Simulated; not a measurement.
# C2H7FGaN: single points with varied inputs

Aim: run C2H7FGaN under a spread of inputs, and see what each costs and gives.

Method: the settings change from run to run; program: unnamed code, Gaussian basis.

## (1) The geometry

The structure was relaxed beforehand with PBE0-D4 in a triple-zeta def2 set.

SMILES `C[NH][GaH][CH2]F`, 12 atoms, charge 0, spin multiplicity 1.

Atoms are counted from 1 here; the program's logs count them from 0.

Bond lengths: C1–N2 1.446 Å, C1–H6 1.090 Å, C1–H7 1.097 Å, C1–H8 1.097 Å, N2–Ga3 1.811 Å, N2–H9 1.008 Å, Ga3–C4 1.990 Å, Ga3–H10 1.565 Å, C4–F5 1.395 Å, C4–H11 1.096 Å, C4–H12 1.096 Å. Angles: N2–C1–H6 110.0°, N2–C1–H7 112.0°, N2–C1–H8 112.0°, H6–C1–H7 107.5°, H6–C1–H8 107.5°, H7–C1–H8 107.5°, C1–N2–Ga3 129.4°, C1–N2–H9 112.9°, Ga3–N2–H9 117.7°, N2–Ga3–C4 120.0°, N2–Ga3–H10 116.9°, C4–Ga3–H10 123.1°, Ga3–C4–F5 113.1°, Ga3–C4–H11 110.7°, Ga3–C4–H12 110.7°, F5–C4–H11 107.7°, F5–C4–H12 107.7°, H11–C4–H12 106.8°.

## (2) r2SCAN/aug-pcseg-2

Set apart from the defaults: coordinates scaled by 1.12.

Contents of in.yaml:

```yaml
crystal:
  periodic: [false, false, false]
  atoms:
    - {symbol: C, position_ang: [-1.471110, 0.728845, 1.263441]}
    - {symbol: N, position_ang: [0.144591, 0.634286, 1.329294]}
    - {symbol: Ga, position_ang: [1.446006, -0.130741, -0.025527]}
    - {symbol: C, position_ang: [0.685264, -1.006213, -1.928928]}
    - {symbol: F, position_ang: [-0.870580, -0.942171, -2.053284]}
    - {symbol: H, position_ang: [-1.875297, 0.248596, 0.216525]}
    - {symbol: H, position_ang: [-2.006443, 0.114665, 2.182994]}
    - {symbol: H, position_ang: [-1.866954, 1.890780, 1.314273]}
    - {symbol: H, position_ang: [0.571904, 1.066853, 2.280584]}
    - {symbol: H, position_ang: [3.148472, -0.064046, 0.384006]}
    - {symbol: H, position_ang: [1.019300, -2.183067, -2.028924]}
    - {symbol: H, position_ang: [1.161198, -0.419499, -2.896263]}
basis:
  gaussian: {orbitals: aug-pcseg-2}
hamiltonian: {xc: {name: r2SCAN}}
output: {forces: true}
```

Launch:

```sh
dft run in.yaml --threads 4 --pin off --events-out ev --progress --plain --max-ram 10444MiB
```

The log of the run, cut to the lines that bear on the results:

```text
Functional definition: r2SCAN
  name "r2SCAN"
  cite "Furness, Kaplan, Ning, Perdew & Sun, J. Phys. Chem. Lett. 11, 8208 (2020) doi:10.1021/acs.jpclett.0c02405"
  cite "Furness, Kaplan, Ning, Perdew & Sun, J. Phys. Chem. Lett. 11, 9248 (2020) doi:10.1021/acs.jpclett.0c03077"
  parent r2scan
[...]
1662 factors; their error is unknown
[...]
mean field -58769.70526372 eV, -2159.7468329046 hartree, gradient 5.0e-5 eV, S^2 0.000000; 0 other end points of the search recorded, 0 dependent functions left out
[...]
reference -58769.70529101 eV, -2159.7468339077 hartree; 33, 33 occupied and 371, 371 virtual orbitals, 1662 factors
Total energy: -58769.70529101 eV, -2159.7468339077 hartree
Atom 0 at    -1.471110     0.728845     1.263441 Å, force    -0.187307    -0.041554    -0.118606 eV/Å
Atom 1 at     0.144591     0.634286     1.329294 Å, force    -0.138795     0.354551     0.700625 eV/Å
Atom 2 at     1.446006    -0.130741    -0.025527 Å, force    -1.118780     0.465033     0.783393 eV/Å
Atom 3 at     0.685264    -1.006213    -1.928928 Å, force    -0.129335    -0.513435    -1.068953 eV/Å
Atom 4 at    -0.870580    -0.942171    -2.053284 Å, force     3.567939    -0.153525     0.271839 eV/Å
Atom 5 at    -1.875297     0.248596     0.216525 Å, force     1.289475     1.193896     2.649016 eV/Å
Atom 6 at    -2.006443     0.114665     2.182994 Å, force     1.534659     1.517157    -2.267784 eV/Å
Atom 7 at    -1.866954     1.890780     1.314273 Å, force     1.187668    -2.894205    -0.110102 eV/Å
Atom 8 at     0.571904     1.066853     2.280584 Å, force    -1.504859    -1.377710    -3.054356 eV/Å
Atom 9 at     3.148472    -0.064046     0.384006 Å, force    -1.899583    -0.071223    -0.451893 eV/Å
Atom 10 at     1.019300    -2.183067    -2.028924 Å, force    -1.126463     2.922533     0.270779 eV/Å
Atom 11 at     1.161198    -0.419499    -2.896263 Å, force    -1.474620    -1.401518     2.396041 eV/Å
Dipole moment:     0.357472     0.029080     0.117134 e Å
```

Wall time 18 s (4 threads, shared host); peak memory 0.84 GiB.

Largest force 3.673 eV/Å, dipole 1.81 D.

## (3) RPBE/ANO-RCC-VTZP

Set apart from the defaults: a grid of angular degree 47, high accuracy, the search for lower states set to full.

Contents of in.yaml:

```yaml
crystal:
  periodic: [false, false, false]
  atoms:
    - {symbol: C, position_ang: [-1.313491, 0.650754, 1.128072]}
    - {symbol: N, position_ang: [0.129099, 0.566327, 1.186870]}
    - {symbol: Ga, position_ang: [1.291076, -0.116733, -0.022792]}
    - {symbol: C, position_ang: [0.611843, -0.898404, -1.722257]}
    - {symbol: F, position_ang: [-0.777304, -0.841224, -1.833289]}
    - {symbol: H, position_ang: [-1.674372, 0.221961, 0.193326]}
    - {symbol: H, position_ang: [-1.791467, 0.102380, 1.949102]}
    - {symbol: H, position_ang: [-1.666923, 1.688197, 1.173458]}
    - {symbol: H, position_ang: [0.510628, 0.952547, 2.036236]}
    - {symbol: H, position_ang: [2.811136, -0.057184, 0.342863]}
    - {symbol: H, position_ang: [0.910089, -1.949167, -1.811540]}
    - {symbol: H, position_ang: [1.036784, -0.374553, -2.585949]}
basis:
  gaussian: {orbitals: ANO-RCC-VTZP, final_grid: {core_spheres: 20, valence_spheres: 16, degree: 47}}
hamiltonian: {xc: {name: RPBE}}
accuracy: high
scf: {lower_state_search: full}
output: {forces: true}
```

Same command.

The log of the run, cut to the lines that bear on the results:

```text
Functional definition: RPBE
  name "RPBE"
  cite "Hammer, Hansen & Nørskov, Phys. Rev. B 59, 7413 (1999) doi:10.1103/PhysRevB.59.7413"
  cite "Perdew, Burke & Ernzerhof, Phys. Rev. Lett. 77, 3865 (1996) doi:10.1103/PhysRevLett.77.3865"
[...]
5085 factors; integrals over basis functions are off by at most 4.1e-9 eV
[...]
mean field -59296.30500364 eV, -2179.0990164045 hartree, gradient 4.7e-8 eV, S^2 0.000000; 1 other end points of the search recorded, 0 dependent functions left out
[...]
reference -59296.30501152 eV, -2179.0990166944 hartree; 33, 33 occupied and 228, 228 virtual orbitals, 5085 factors
Total energy: -59296.30501152 eV, -2179.0990166944 hartree
Relativity: scalar
Atom 0 at    -1.313491     0.650754     1.128072 Å, force    -0.357300     0.013196    -0.032503 eV/Å
Atom 1 at     0.129099     0.566327     1.186870 Å, force     0.198958    -0.003191     0.025277 eV/Å
Atom 2 at     1.291076    -0.116733    -0.022792 Å, force     0.457923    -0.084686    -0.091168 eV/Å
Atom 3 at     0.611843    -0.898404    -1.722257 Å, force     0.559894    -0.019788     0.047027 eV/Å
Atom 4 at    -0.777304    -0.841224    -1.833289 Å, force    -0.906272     0.000340    -0.147363 eV/Å
Atom 5 at    -1.674372     0.221961     0.193326 Å, force    -0.105996    -0.065625    -0.150406 eV/Å
Atom 6 at    -1.791467     0.102380     1.949102 Å, force    -0.132686    -0.120483     0.197254 eV/Å
Atom 7 at    -1.666923     1.688197     1.173458 Å, force    -0.104578     0.244510     0.018756 eV/Å
Atom 8 at     0.510628     0.952547     2.036236 Å, force     0.169531     0.137899     0.307662 eV/Å
Atom 9 at     2.811136    -0.057184     0.342863 Å, force    -0.005262     0.011948     0.021353 eV/Å
Atom 10 at     0.910089    -1.949167    -1.811540 Å, force     0.097515    -0.250269    -0.001821 eV/Å
Atom 11 at     1.036784    -0.374553    -2.585949 Å, force     0.128272     0.136149    -0.194068 eV/Å
Dipole moment:     0.147199     0.050959     0.127787 e Å
```

Run time: 6.1 min. Hardware: 4 threads, shared host; peak memory 2.7 GiB.

Largest force 0.918 eV/Å, dipole 0.97 D.

## (4) PBE/aug-pcseg-2

in.yaml: that of step 3 with these lines changed.

```diff
@@ -16,6 +16,4 @@
 basis:
-  gaussian: {orbitals: ANO-RCC-VTZP, final_grid: {core_spheres: 20, valence_spheres: 16, degree: 47}}
-hamiltonian: {xc: {name: RPBE}}
-accuracy: high
-scf: {lower_state_search: full}
+  gaussian: {orbitals: aug-pcseg-2}
+hamiltonian: {xc: {name: PBE}}
 output: {forces: true}
```

The command is unchanged.

The log of the run, cut to the lines that bear on the results:

```text
Functional definition: PBE
  name "PBE"
  cite "Perdew, Burke & Ernzerhof, Phys. Rev. Lett. 77, 3865 (1996) doi:10.1103/PhysRevLett.77.3865"
  parent pbe
[...]
1662 factors; their error is unknown
[...]
mean field -58761.48374150 eV, -2159.4446975359 hartree, gradient 2.5e-5 eV, S^2 0.000000; 0 other end points of the search recorded, 0 dependent functions left out
[...]
reference -58761.48381768 eV, -2159.4447003354 hartree; 33, 33 occupied and 371, 371 virtual orbitals, 1662 factors
Total energy: -58761.48381768 eV, -2159.4447003354 hartree
Atom 0 at    -1.313491     0.650754     1.128072 Å, force    -0.140510     0.010034    -0.004051 eV/Å
Atom 1 at     0.129099     0.566327     1.186870 Å, force    -0.003241    -0.015955    -0.033478 eV/Å
Atom 2 at     1.291076    -0.116733    -0.022792 Å, force     0.312426    -0.094853    -0.134885 eV/Å
Atom 3 at     0.611843    -0.898404    -1.722257 Å, force     0.353554     0.019497     0.093153 eV/Å
Atom 4 at    -0.777304    -0.841224    -1.833289 Å, force    -0.665746     0.012060    -0.083971 eV/Å
Atom 5 at    -1.674372     0.221961     0.193326 Å, force    -0.087286    -0.078104    -0.172879 eV/Å
Atom 6 at    -1.791467     0.102380     1.949102 Å, force    -0.107967    -0.100198     0.162774 eV/Å
Atom 7 at    -1.666923     1.688197     1.173458 Å, force    -0.084769     0.202017     0.014969 eV/Å
Atom 8 at     0.510628     0.952547     2.036236 Å, force     0.158264     0.137064     0.304214 eV/Å
Atom 9 at     2.811136    -0.057184     0.342863 Å, force     0.058635     0.014658     0.037126 eV/Å
Atom 10 at     0.910089    -1.949167    -1.811540 Å, force     0.090164    -0.218720    -0.008951 eV/Å
Atom 11 at     1.036784    -0.374553    -2.585949 Å, force     0.116477     0.112499    -0.174021 eV/Å
Dipole moment:     0.144096     0.051521     0.128437 e Å
```

Wall time 12 s (4 threads, shared host); peak memory 0.83 GiB.

Largest force 0.671 eV/Å, dipole 0.96 D.

## (5) wB97X-V/STO-3G

Set apart from the defaults: charge -1, multiplicity 2, density fitting with cc-pVTZ-jkfit, high accuracy.

in.yaml: that of step 4 with these lines changed.

```diff
@@ -16,4 +16,6 @@
 basis:
-  gaussian: {orbitals: aug-pcseg-2}
-hamiltonian: {xc: {name: PBE}}
-output: {forces: true}
+  gaussian: {orbitals: STO-3G, fitting: {mean_field: cc-pVTZ-jkfit}}
+total_charge: -1
+magnetization: {spin_polarized: true, initial_magnetization: 1}
+hamiltonian: {xc: {name: wB97X-V}}
+accuracy: high
```

Launched as before.

The log of the run, cut to the lines that bear on the results:

```text
Functional definition: wB97X-V
  name "wB97X-V"
  cite "Mardirossian & Head-Gordon, Phys. Chem. Chem. Phys. 16, 9904 (2014) doi:10.1039/C3CP54374A"
  cite "Becke, J. Chem. Phys. 107, 8554 (1997) doi:10.1063/1.475007"
  cite "Vydrov & Van Voorhis, J. Chem. Phys. 133, 244103 (2010) doi:10.1063/1.3521275"
[...]
      + integral(e_c_pw_opposite_spin*poly(b97_u_opposite, cos0, cos1)) + vv10(b, c)
733 factors; integrals over basis functions are off by at most 1.7e-2 eV
733 factors; integrals over basis functions are off by at most 2.0e-9 eV
[...]
mean field -58063.64841129 eV, -2133.7997221604 hartree, gradient 1.6e-8 eV, S^2 0.754556; 6 other end points of the search recorded, 0 dependent functions left out
reference -58063.64841117 eV, -2133.7997221559 hartree; 34, 33 occupied and 11, 12 virtual orbitals, 733 factors
Total energy: -58063.64841117 eV, -2133.7997221559 hartree
```

Wall time 27 s (4 threads, shared host); peak memory 0.69 GiB.

⟨S²⟩ 0.755.

## (6) rPW86-PBE/pcseg-2

Set apart from the defaults: a grid of angular degree 23.

in.yaml: that of step 5 with these lines changed.

```diff
@@ -16,6 +16,3 @@
 basis:
-  gaussian: {orbitals: STO-3G, fitting: {mean_field: cc-pVTZ-jkfit}}
-total_charge: -1
-magnetization: {spin_polarized: true, initial_magnetization: 1}
-hamiltonian: {xc: {name: wB97X-V}}
-accuracy: high
+  gaussian: {orbitals: pcseg-2, final_grid: {core_spheres: 8, valence_spheres: 7, degree: 23}}
+hamiltonian: {xc: {name: rPW86-PBE}}
```

The command is unchanged.

The log of the run:

```text
Functional definition: rPW86-PBE
  name "rPW86-PBE"
  cite "Murray, Lee & Langreth, J. Chem. Theory Comput. 5, 2754 (2009) doi:10.1021/ct900365q"
  cite "Perdew, Burke & Ernzerhof, Phys. Rev. Lett. 77, 3865 (1996) doi:10.1103/PhysRevLett.77.3865"
  parent pbe
  exchange = rpw86_x
  correlation = pbe_c
1369 factors; their error is unknown
mean field evaluation 1: about -58790.2229 eV, gradient 1.0e2 eV
mean field evaluation 2: about -58703.8445 eV, gradient 1.9e2 eV
mean field evaluation 4: about -58810.0200 eV, gradient 2.5e1 eV
mean field evaluation 8: about -58811.2540 eV, gradient 1.3e-1 eV
mean field evaluation 16: about -58811.1862 eV, gradient 5.4e-4 eV
mean field -58811.18618119 eV, -2161.2712285051 hartree, gradient 5.7e-5 eV, S^2 0.000000; 0 other end points of the search recorded, 0 dependent functions left out
reference -58811.18631606 eV, -2161.2712334613 hartree; 33, 33 occupied and 228, 228 virtual orbitals, 1369 factors
Total energy: -58811.18631606 eV, -2161.2712334613 hartree
```

Run time: 2.7 s. Hardware: 4 threads, shared host; peak memory 0.35 GiB.

(Part 1 of 2 ends here.)
